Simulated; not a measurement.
**BW2: one candidate structure**

Aim: relax BW2 from this start, structure reported for this formula (I4/mcm, No. 140), and see where it ends.

Method: DFT r2SCAN, scalar-relativistic, plane waves, PAW.

## Step 1: Starting point

It takes space group I4/mcm (No. 140, tetragonal). The conventional cell has a = 5.568 Å, b = 5.568 Å, c = 4.744 Å, α = 90.00°, β = 90.00°, γ = 90.00°. Around B (site symmetry 422) lie 2 B at 2.37 Å and 8 W at 2.38 Å. W (site symmetry m2m) has 4 B at 2.38 Å and 3 W at 2.66 to 2.69 Å as nearest neighbours.

Structure file:

```xyz
6
Lattice="-2.7840 2.7840 2.3720 2.7840 -2.7840 2.3720 2.7840 2.7840 -2.3720" Properties=species:S:1:pos:R:3 pbc="T T T"
B     0.0000    0.0000    1.1860
B     0.0000    0.0000    3.5580
W     0.9421    3.7261    0.0000
W     1.8419    0.9421    0.0000
W     1.8419   -0.9421    2.3720
W     0.9421    1.8419    2.3720
```

## Step 2: A first look at the start

Contents of input.yaml:

```yaml
crystal:
  lattice:
    - [-2.784, 2.784, 2.372]
    - [2.784, -2.784, 2.372]
    - [2.784, 2.784, -2.372]
  atoms:
    - { symbol: B, position: [0.25, 0.25, 0.0] }
    - { symbol: B, position: [0.75, 0.75, 0.0] }
    - { symbol: W, position: [0.6692, 0.1692, 0.8384] }
    - { symbol: W, position: [0.1692, 0.3308, 0.5] }
    - { symbol: W, position: [0.3308, 0.8308, 0.1616] }
    - { symbol: W, position: [0.8308, 0.6692, 0.5] }
basis:
  ecutwfc: 500
kpoints:
  mp_grid: { grid: [6, 6, 6] }
hamiltonian:
  xc: r2scan
scf:
  occupations: { method: gaussian, width: 0.1 }
  lower_state_search: "off"
output:
  forces: true
  stress: true
  eigenvalues: true
```

On the command line:

```sh
$ dft run input.yaml --threads 1 --pin off --max-ram 2560MiB --backend cpu --events-out ev --progress --plain --runs-dir out
```

The log of the run (excerpt; [...] marks lines left out):

```text
[...]
SCF converged after 6 iterations
Free energy (F): -41903.921832 eV
[...]
E sigma→0 (E₀):  -41903.916786 eV
Entropy (-TS):   -0.010093 eV (-1.682 meV/atom)
Fermi energy:    21.715517 eV
[...]
--- Forces (eV/Å), atoms counted from 1 ---
  atom   1  B      0.00000000     0.00000000     0.00000000
  atom   2  B     -0.00000000     0.00000000     0.00000000
  atom   3  W      0.06098696     0.06098696     0.00000000
  atom   4  W     -0.06098696     0.06098696     0.00000000
  atom   5  W     -0.06098696    -0.06098696     0.00000000
  atom   6  W      0.06098696    -0.06098696     0.00000000
[...]
--- Stress (GPa, compression-positive) ---
       -0.603741       0.000000       0.000000
        0.000000      -0.603741      -0.000000
        0.000000      -0.000000       1.528982
  P = ⅓ Tr σ = 0.1072 GPa (1.072 kbar)
--- Band table (eV; the first three rows and the last of 30) ---
[...]
```

Wall time 13 s (1 thread of Intel Xeon Platinum 8259CL at 2.50GHz (Skylake/Cascade Lake), shared host); peak memory 0.64 GiB.

From the probe: pressure 0.1 GPa, largest force 0.09 eV/Å, gap on this mesh none (metal). By this gap the next run takes a mesh of 10×10×10.

## Step 3: Full relaxation

Edit input.yaml of step 2 so:

```diff
@@ -15,3 +15,3 @@
 kpoints:
-  mp_grid: { grid: [6, 6, 6] }
+  mp_grid: { grid: [10, 10, 10] }
 hamiltonian:
@@ -20,3 +20,2 @@
   occupations: { method: gaussian, width: 0.1 }
-  lower_state_search: "off"
 output:
@@ -25 +24,6 @@
   eigenvalues: true
+relax:
+  adjacent_minimum: "off"
+  f_tol: 0.01
+  max_steps: 80
+  cell: { stress_tol: 0.05 }
```

On the command line:

```sh
$ dft run input.yaml --threads 1 --pin off --max-ram 2560MiB --backend cpu --events-out ev --progress --plain --runs-dir out
```

The log of the run:

```text
Warning: RAYON_NUM_THREADS=1 ignored (pool sized by the plan → 1); use --threads N
Engine: dft, x86_64-unknown-linux-gnu
Pseudopotentials: kind: paw
Pseudopotential: B, paw, valence charge 3, recommended cutoff 500 eV (meta_gga), B.paw
Pseudopotential: W, paw, valence charge 14, recommended cutoff 500 eV (meta_gga), W.paw
Functional definition: r2SCAN
  parameter k0 = 0.174
  parameter k1 = 0.065
  parameter a1 = 4.9479
  exchange = r2scan_x(k0 = k0, k1 = k1, a1 = a1)
  correlation = r2scan_c
Crystal: 6 atoms, lattice volume = 73.538 Å³
Basis set: ecut = 500 eV, 1881 PW (Γ), exchange–correlation on 144×144×144 points (64 copies of the dense FFT grid, shifted against one another)
Bands: 38, of which v1, the nominal top of the filled ones, is band 31 counted from 1 (30 counted from 0)
Symmetry: 16 space group operations
Space group: I4/mcm (ITA 140), of the structure as read, at distance tolerance 4.2e-5 Å
k-points: 102 of 1000
Non-local potential: B, projectors of the file, l = 0: 2, l = 1: 2, l = 2: 1
Non-local potential: W, projectors of the file, l = 0: 3, l = 1: 2, l = 2: 2, l = 3: 1
PAW form: soft (Blöchl's): semilocal exchange-correlation on the pseudo side does not see the compensation charge
PAW frozen core: B, regenerated for the run's functional (the file was generated under x = pbe(κ = 0.804, μ = 0.2195149727645171), c = pbe(β = 0.06672455060314922))
PAW frozen core: W, regenerated for the run's functional (the file was generated under x = pbe(κ = 0.804, μ = 0.2195149727645171), c = pbe(β = 0.06672455060314922))
PAW one-centre angular grid: B, 302 points (default); XC on 160 Gauss nodes
PAW one-centre angular grid: W, 590 points (default); XC on 160 Gauss nodes
Initial density: superposition of atomic densities (neutral atoms: chi_scale 0, normalization atom), corrected by the library's trained network
Initial wavefunctions: pseudopotential atomic-orbital guess
Functional: x = r2scan, c = r2scan; τ floored in thin density (d = 2e-4 eV/Å³)
SCF iter   1: F=—  HF=-41903.792537 eV  |F-HF|=—  |Δ(HF+E_count)|=         —  Δρ=9.22e-3  dr2=5.70e-2  dr2_τ=4.04e-1  ethr=1.77e-3  ⟨swp⟩=5.8  Hψ=15482  notcnv=0
preconditioner: auto → Kerker (q_TF=auto, 2.652 Å⁻¹)  [metal: Δε(μ)=0.021 eV  Ē_g=6.747 eV  σ=0.100 eV  W_gap=0.12  n_scr=18 (ndim 8)  ℏωp=23.7 eV  f_vac=0.000  D(μ)=3.41/eV (n_scr^D=34)]
SCF iter   2: F=—  HF=-41903.902452 eV  |F-HF|=—  |Δ(HF+E_count)|=   1.10e-1  Δρ=5.65e-3  dr2=1.52e-2  dr2_τ=6.72e-4  ethr=9.19e-5  ⟨swp⟩=2.0  Hψ=6109  notcnv=0  defer=16
SCF iter   3: F=—  HF=-41903.904795 eV  |F-HF|=—  |Δ(HF+E_count)|=   2.34e-3  Δρ=7.78e-4  dr2=2.12e-4  dr2_τ=6.87e-5  ethr=2.45e-5  ⟨swp⟩=2.0  Hψ=5253  notcnv=0  defer=16
SCF iter   4: F=—  HF=-41903.904891 eV  |F-HF|=—  |Δ(HF+E_count)|=   9.58e-5  Δρ=2.43e-4  dr2=2.07e-5  dr2_τ=2.41e-6  ethr=3.42e-7  ⟨swp⟩=2.8  Hψ=6917  notcnv=0  defer=16
SCF iter   5: F=—  HF=-41903.904903 eV  |F-HF|=—  |Δ(HF+E_count)|=   1.23e-5  Δρ=2.95e-5  dr2=3.62e-7  dr2_τ=7.88e-8  ethr=3.34e-8  ⟨swp⟩=2.7  Hψ=6635  notcnv=0  defer=16
SCF iter   6: F=-41903.904903 eV  HF=-41903.904903 eV  |F-HF|=2.04e-9  |Δ(HF+E_count)|=   1.61e-7  Δρ=3.95e-6  dr2=7.65e-9  dr2_τ=4.95e-9  ethr=1.61e-10  ⟨swp⟩=10.1  Hψ=17112  notcnv=0
SCF 1 converged in 6 iterations: F = -41903.904903 eV  dr2 = 7.65e-9
relax step   1: F+E_penalty+E_count = -41903.90490329 eV  Δ(F+E_penalty+E_count) = +0.000e0 eV  max|allowed force component| = 9.970e-2 eV/Å  Δτ_max = 0.0000 Å  P = +0.122 GPa  Ω = 73.538 Å³  (6 SCF iters, dr2 threshold 1.00e-7 eV, accepted)
Crystal: 6 atoms, lattice volume = 73.827 Å³
Basis set: ecut = 500 eV, 1889 PW (Γ), exchange–correlation on 144×144×144 points (64 copies of the dense FFT grid, shifted against one another)
Initial density: handed on by an earlier stage of this run
Initial wavefunctions: those handed on with the density
iter 1 solved again at ethr=1.33e-5 eV; its pass at ethr=3.10e-3 eV (dr2=8.23e-3 eV) is discarded
SCF iter   1: F=—  HF=-41903.855126 eV  |F-HF|=—  |Δ(HF+E_count)|=         —  Δρ=2.92e-3  dr2=8.33e-3  dr2_τ=1.32e-1  ethr=1.33e-5  ⟨swp⟩=1.4  Hψ=19057  notcnv=0
preconditioner: auto → Kerker (q_TF=auto, 2.650 Å⁻¹)  [metal: Δε(μ)=0.004 eV  Ē_g=6.763 eV  σ=0.100 eV  W_gap=0.02  n_scr=18 (ndim 8)  ℏωp=23.7 eV  f_vac=0.000  D(μ)=3.43/eV (n_scr^D=34)]
SCF iter   2: F=—  HF=-41903.900507 eV  |F-HF|=—  |Δ(HF+E_count)|=   4.54e-2  Δρ=1.67e-3  dr2=2.01e-3  dr2_τ=7.22e-5  ethr=1.33e-5  ⟨swp⟩=2.0  Hψ=6653  notcnv=0
SCF iter   3: F=—  HF=-41903.900466 eV  |F-HF|=—  |Δ(HF+E_count)|=   4.07e-5  Δρ=4.57e-4  dr2=2.16e-4  dr2_τ=2.16e-5  ethr=3.23e-6  ⟨swp⟩=2.1  Hψ=5084  notcnv=0
SCF iter   4: F=—  HF=-41903.900440 eV  |F-HF|=—  |Δ(HF+E_count)|=   2.62e-5  Δρ=1.40e-4  dr2=2.12e-5  dr2_τ=6.87e-7  ethr=3.48e-7  ⟨swp⟩=2.2  Hψ=5612  notcnv=0
SCF iter   5: F=—  HF=-41903.900436 eV  |F-HF|=—  |Δ(HF+E_count)|=   3.27e-6  Δρ=4.74e-5  dr2=1.96e-6  dr2_τ=8.99e-8  ethr=3.42e-8  ⟨swp⟩=2.0  Hψ=5149  notcnv=0
SCF iter   6: F=-41903.900436 eV  HF=-41903.900436 eV  |F-HF|=5.43e-8  |Δ(HF+E_count)|=   4.78e-8  Δρ=1.49e-5  dr2=1.94e-7  dr2_τ=5.96e-9  ethr=9.68e-10  ⟨swp⟩=6.6  Hψ=16534  notcnv=0
SCF 2 converged in 6 iterations: F = -41903.900436 eV  dr2 = 1.94e-7
relax step   2: F+E_penalty+E_count = -41903.90043634 eV  Δ(F+E_penalty+E_count) = +4.467e-3 eV  max|allowed force component| = 1.721e-1 eV/Å  Δτ_max = 0.0155 Å  P = -1.067 GPa  Ω = 73.827 Å³  energy of the carried Pulay correction = -1.434e-4 eV  (6 SCF iters, dr2 threshold 6.00e-7 eV, rejected (line search))
Crystal: 6 atoms, lattice volume = 73.553 Å³
iter 1 solved again at ethr=3.96e-6 eV; its pass at ethr=3.10e-3 eV (dr2=2.46e-3 eV) is discarded
SCF iter   1: F=—  HF=-41903.889914 eV  |F-HF|=—  |Δ(HF+E_count)|=         —  Δρ=1.68e-3  dr2=2.50e-3  dr2_τ=4.99e-2  ethr=3.96e-6  ⟨swp⟩=2.0  Hψ=18817  notcnv=0
preconditioner: auto → Kerker (q_TF=auto, 2.652 Å⁻¹)  [metal: Δε(μ)=0.010 eV  Ē_g=6.785 eV  σ=0.100 eV  W_gap=0.05  n_scr=18 (ndim 8)  ℏωp=23.7 eV  f_vac=0.000  D(μ)=3.35/eV (n_scr^D=34)]
SCF iter   2: F=—  HF=-41903.907677 eV  |F-HF|=—  |Δ(HF+E_count)|=   1.78e-2  Δρ=1.01e-3  dr2=6.87e-4  dr2_τ=2.38e-5  ethr=3.96e-6  ⟨swp⟩=2.0  Hψ=6655  notcnv=0
SCF iter   3: F=—  HF=-41903.907675 eV  |F-HF|=—  |Δ(HF+E_count)|=   1.39e-6  Δρ=2.52e-4  dr2=6.37e-5  dr2_τ=9.36e-6  ethr=1.11e-6  ⟨swp⟩=2.1  Hψ=5215  notcnv=0
SCF iter   4: F=—  HF=-41903.907667 eV  |F-HF|=—  |Δ(HF+E_count)|=   8.25e-6  Δρ=8.89e-5  dr2=7.42e-6  dr2_τ=2.39e-7  ethr=1.03e-7  ⟨swp⟩=2.2  Hψ=5474  notcnv=0
SCF iter   5: F=—  HF=-41903.907669 eV  |F-HF|=—  |Δ(HF+E_count)|=   2.04e-6  Δρ=3.08e-5  dr2=7.17e-7  dr2_τ=3.37e-8  ethr=1.20e-8  ⟨swp⟩=2.0  Hψ=5177  notcnv=0
SCF iter   6: F=—  HF=-41903.907669 eV  |F-HF|=—  |Δ(HF+E_count)|=   1.81e-7  Δρ=8.87e-6  dr2=6.08e-8  dr2_τ=2.00e-9  ethr=1.16e-9  ⟨swp⟩=2.5  Hψ=6085  notcnv=0
SCF iter   7: F=—  HF=-41903.907669 eV  |F-HF|=—  |Δ(HF+E_count)|=   3.83e-9  Δρ=1.89e-6  dr2=2.64e-9  dr2_τ=1.04e-10  ethr=9.81e-11  ⟨swp⟩=2.4  Hψ=6063  notcnv=0
SCF iter   8: F=—  HF=-41903.907669 eV  |F-HF|=—  |Δ(HF+E_count)|=  1.02e-10  Δρ=5.35e-7  dr2=2.15e-10  dr2_τ=7.48e-12  ethr=4.25e-12  ⟨swp⟩=2.3  Hψ=5959  notcnv=0
SCF iter   9: F=-41903.907669 eV  HF=-41903.907669 eV  |F-HF|=0.00e0  |Δ(HF+E_count)|=  2.91e-11  Δρ=9.52e-8  dr2=6.92e-12  dr2_τ=2.57e-13  ethr=1.00e-12  ⟨swp⟩=5.2  Hψ=14618  notcnv=0
SCF 3 converged in 9 iterations: F = -41903.907669 eV  dr2 = 6.92e-12
relax step   3: F+E_penalty+E_count = -41903.90766941 eV  Δ(F+E_penalty+E_count) = -2.766e-3 eV  max|allowed force component| = 4.930e-3 eV/Å  Δτ_max = 0.0059 Å  P = +0.093 GPa  Ω = 73.553 Å³  energy of the carried Pulay correction = -7.544e-6 eV  (9 SCF iters, accepted)
Crystal: 6 atoms, lattice volume = 73.576 Å³
iter 1 solved again at ethr=3.67e-9 eV; its pass at ethr=3.10e-3 eV (dr2=2.27e-6 eV) is discarded
SCF iter   1: F=—  HF=-41903.907657 eV  |F-HF|=—  |Δ(HF+E_count)|=         —  Δρ=4.88e-5  dr2=2.31e-6  dr2_τ=1.83e-5  ethr=3.67e-9  ⟨swp⟩=2.0  Hψ=18068  notcnv=0
preconditioner: auto → Kerker (q_TF=auto, 2.652 Å⁻¹)  [metal: Δε(μ)=0.005 eV  Ē_g=6.785 eV  σ=0.100 eV  W_gap=0.03  n_scr=18 (ndim 8)  ℏωp=23.7 eV  f_vac=0.000  D(μ)=3.37/eV (n_scr^D=34)]
SCF iter   2: F=—  HF=-41903.907668 eV  |F-HF|=—  |Δ(HF+E_count)|=   1.12e-5  Δρ=2.82e-5  dr2=8.20e-7  dr2_τ=1.94e-8  ethr=3.67e-9  ⟨swp⟩=2.0  Hψ=6650  notcnv=0
SCF iter   3: F=-41903.907668 eV  HF=-41903.907668 eV  |F-HF|=1.76e-8  |Δ(HF+E_count)|=   1.08e-7  Δρ=6.19e-6  dr2=3.51e-8  dr2_τ=1.38e-8  ethr=8.98e-11  ⟨swp⟩=3.5  Hψ=15765  notcnv=0
SCF 4 converged in 3 iterations: F = -41903.907668 eV  dr2 = 3.51e-8
relax step   4: F+E_penalty+E_count = -41903.90766822 eV  Δ(F+E_penalty+E_count) = +1.198e-6 eV  max|allowed force component| = 1.896e-3 eV/Å  Δτ_max = 0.0001 Å  P = -0.017 GPa  Ω = 73.576 Å³  energy of the carried Pulay correction = -1.892e-5 eV  (3 SCF iters, dr2 threshold 5.57e-8 eV, accepted)
Initial wavefunctions: pseudopotential atomic-orbital guess (no wavefunctions were taken with the density)
iter 1 solved again at ethr=5.98e-9 eV; its pass at ethr=3.10e-3 eV (dr2=3.71e-6 eV) is discarded
SCF iter   1: F=—  HF=-41903.907695 eV  |F-HF|=—  |Δ(HF+E_count)|=         —  Δρ=1.31e-5  dr2=4.46e-8  dr2_τ=1.15e-7  ethr=5.98e-9  ⟨swp⟩=4.1  Hψ=28359  notcnv=0
SCF iter   2: F=—  HF=-41903.907695 eV  |F-HF|=—  |Δ(HF+E_count)|=   1.61e-8  Δρ=7.09e-6  dr2=1.56e-8  dr2_τ=4.90e-9  ethr=7.20e-11  ⟨swp⟩=2.1  Hψ=5218  notcnv=0
SCF iter   3: F=—  HF=-41903.907695 eV  |F-HF|=—  |Δ(HF+E_count)|=  3.06e-10  Δρ=5.61e-7  dr2=3.49e-10  dr2_τ=5.58e-11  ethr=2.52e-11  ⟨swp⟩=2.0  Hψ=5223  notcnv=0
SCF iter   4: F=-41903.907695 eV  HF=-41903.907695 eV  |F-HF|=7.28e-12  |Δ(HF+E_count)|=  3.64e-11  Δρ=1.79e-7  dr2=1.85e-11  dr2_τ=2.97e-12  ethr=1.00e-12  ⟨swp⟩=6.8  Hψ=16509  notcnv=0
SCF 5 converged in 4 iterations: F = -41903.907695 eV  dr2 = 1.85e-11
relax step   5: F+E_penalty+E_count = -41903.90769473 eV  Δ(F+E_penalty+E_count) = -2.652e-5 eV  max|allowed force component| = 1.841e-3 eV/Å  Δτ_max = 0.0000 Å  P = -0.017 GPa  Ω = 73.576 Å³  stress off target by 3.23e-2 GPa  SCF on the basis re-selected at this cell (its energy is not comparable with the rows above)  (4 SCF iters)
basis re-selected at this cell: Δ(F+E_penalty+E_count) = -2.652e-5 eV, ΔP = -0.000 GPa vs the last step (what re-selecting the basis moved, of the pressure what is left beyond the Pulay correction that the steps carried, after the strain that the cell walked since its last selection, with what the two solves' SCF thresholds leave and, on support functions, any second-order correction that the steps lacked; it is no measure of the basis error at this ecutwfc). This SCF's stress stands 3.23e-2 GPa from its target on what of the cell is left free (relax.cell.stress_tol is 5.00e-2 GPa) and its largest allowed force component is 1.84e-3 eV/Å (relax.f_tol is 1.00e-2 eV/Å): within both
SCF converged after 4 iterations
Free energy (F): -41903.907695 eV
Harris-Foulkes:  -41903.907695 eV  (|F-HF|=7.28e-12)
Internal energy: -41903.890820 eV  (E = F + TS)
E sigma→0 (E₀):  -41903.899258 eV
Entropy (-TS):   -0.016874 eV (-2.812 meV/atom)
Fermi energy:    21.677593 eV
--- Per-component energies (eV) ---
  E_band       = -353.799766
  E_kinetic    = 1905.396988
  E_local      = -2534.045207  (includes V_loc(G=0)·N_el)
  E_nonlocal   = 24.668498
  E_hartree    = 929.036827
  E_xc         = -1062.062328
  E_vxc        = -1126.578690  (∫ρ·V_xc dr)
  E_paw        = -34532.984728  (= ΣΔE_a)
  E_vpaw       = -539.006964  (= ΣTr[D̂ρ^β])
  E_aug_tail   = -0.000198  (compensation charges beyond the density's cutoff)
  E_vtau       = 57.692143  (kinetic-family band-sum trace: ∫τ·v_τ [+ j·A + Jᵃ·Aᵃ] dr)
  E_ewald      = -6631.511993
  E_core_change = -2.388679  (= ΣΔE_core)
  E_smearing   = -0.016874  (= −TS)
  E_closure    = 0.000000  (closes the sum)
  Σ components = -41903.907695   (vs F -41903.907695, Δ=0.00e0)
--- Forces (eV/Å), atoms counted from 1 ---
  atom   1  B     -0.00000000     0.00000000     0.00000000
  atom   2  B     -0.00000000     0.00000000     0.00000000
  atom   3  W     -0.00184146    -0.00184146     0.00000000
  atom   4  W      0.00184146    -0.00184146     0.00000000
  atom   5  W      0.00184146     0.00184146     0.00000000
  atom   6  W     -0.00184146     0.00184146     0.00000000
  max |Σ_I F_I| component: 1.46e-16 eV/Å
--- Stress (GPa, compression-positive) ---
       -0.032297       0.000000       0.000000
        0.000000      -0.032297       0.000000
        0.000000       0.000000       0.012766
  P = ⅓ Tr σ = -0.0173 GPa (-0.173 kbar)
--- Band table (eV; the first three rows and the last of 102) ---
  k-point 0: bands = ["-54.4081", "-54.3134", "-54.2352", "-54.2352", "-18.3914", "-18.3552", "-18.3552", "-18.2624", "-18.2624", "-18.1351", "-18.0774", "-17.7872", "-17.7336", "-17.4248", "-17.3990", "-17.3990", "8.6163", "12.8414", "15.3054", "16.7122", "16.7122", "16.7854", "17.0725", "17.9271", "17.9271", "18.1720", "18.1720", "18.7031", "20.0104", "20.5189", "21.6509", "22.5834", "22.5834", "23.2139", "24.1834", "24.1834", "25.1846", "27.6226"]
  k-point 1: bands = ["-54.4048", "-54.3140", "-54.2380", "-54.2352", "-18.3955", "-18.3676", "-18.3554", "-18.2639", "-18.2626", "-18.1153", "-18.0485", "-17.8034", "-17.7172", "-17.4280", "-17.4270", "-17.4007", "8.7433", "12.9199", "15.0612", "16.2408", "17.0216", "17.1279", "17.2167", "17.5930", "17.9127", "18.0438", "18.2056", "18.6992", "20.0845", "20.5233", "21.6353", "22.1986", "22.3768", "23.5832", "24.2121", "24.4946", "25.2673", "27.1932"]
  k-point 2: bands = ["-54.3954", "-54.3155", "-54.2460", "-54.2353", "-18.3979", "-18.3912", "-18.3559", "-18.2600", "-18.2575", "-18.0719", "-17.9919", "-17.8468", "-17.6750", "-17.4992", "-17.4377", "-17.4063", "9.1056", "13.1466", "14.6226", "15.7692", "16.7846", "17.2884", "17.4614", "17.6732", "17.7929", "17.9609", "18.2971", "18.4724", "20.2849", "20.7016", "21.5692", "21.7146", "21.8547", "24.0488", "24.3273", "25.1514", "25.4641", "26.1522"]
  k-point 101: bands = ["-54.3171", "-54.3171", "-54.2921", "-54.2669", "-18.6779", "-18.4468", "-18.4014", "-18.1564", "-18.1097", "-18.1097", "-17.7789", "-17.7617", "-17.5626", "-17.5626", "-17.5101", "-17.5101", "12.0136", "13.3089", "14.1478", "14.1478", "15.7722", "16.2810", "16.2810", "17.5442", "18.0232", "19.0264", "19.6050", "19.6460", "19.6460", "19.6780", "20.5697", "21.7188", "21.7188", "22.0357", "23.2295", "24.3117", "24.3117", "25.3459"]
--- Relaxed structure (4 steps of the walk, 3 accepted, 1 SCFs on fresh bases) ---
  F+E_penalty+E_count = -41903.90769473 eV   max|allowed force component| = 1.841e-3 eV/Å   (the final SCF, on the basis selected at the relaxed cell)
  cell:  # Å, volume = 73.5763 Å³
    - [-2.7797545425267676, 2.7797545425267676, 2.3804822405235537]
    - [2.7797545425267676, -2.7797545425267676, 2.3804822405235537]
    - [2.7797545425267676, 2.7797545425267676, -2.3804822405235537]
  atoms:
    - { symbol: B, position: [0.25, 0.25, 2.555702858094872e-20] }
    - { symbol: B, position: [0.75, 0.75, 2.5557028580948738e-20] }
    - { symbol: W, position: [0.6699374031722017, 0.16993740317220163, 0.8398748063444034] }
    - { symbol: W, position: [0.16993740317220163, 0.33006259682779837, 0.5] }
    - { symbol: W, position: [0.33006259682779837, 0.8300625968277984, 0.1601251936555968] }
    - { symbol: W, position: [0.8300625968277984, 0.6699374031722016, 0.5] }
```

Run time: 2.9 min. Hardware: 1 thread of Intel Xeon Platinum 8259CL at 2.50GHz (Skylake/Cascade Lake), shared host; peak memory 0.81 GiB.

Relaxation path:

```csv
step,E - E(step 1) (eV/cell),largest force component (eV/Å),pressure (GPa),volume (Å³)
1,0.0000,0.0997,0.12,73.54
2,0.0045,0.1721,-1.07,73.83
3,-0.0028,0.0049,0.09,73.55
4,-0.0028,0.0019,-0.02,73.58
5,-0.0028,0.0018,-0.02,73.58
```

Step 1 is the start. Step 5 repeats the geometry before it on a plane-wave basis chosen anew for that cell, so its energy need not be comparable with the rows above. Step 2 was tried and not accepted.

Lengths and angles in the start's conventional setting:

|  | before | after | change |
| --- | --- | --- | --- |
| a (Å) | 5.568 | 5.560 | -0.2 % |
| b (Å) | 5.568 | 5.560 | -0.2 % |
| c (Å) | 4.744 | 4.761 | +0.4 % |
| volume (Å³/atom) | 12.26 | 12.26 | +0.1 % |
| shortest distance (Å) | 2.372 | 2.380 | +0.4 % |
| space group (0.01 Å) | I4/mcm | I4/mcm | same |

Forces and stress were held to the start's 16 operations: a distortion of lower symmetry was not tested.

[end of part 1 of 2]
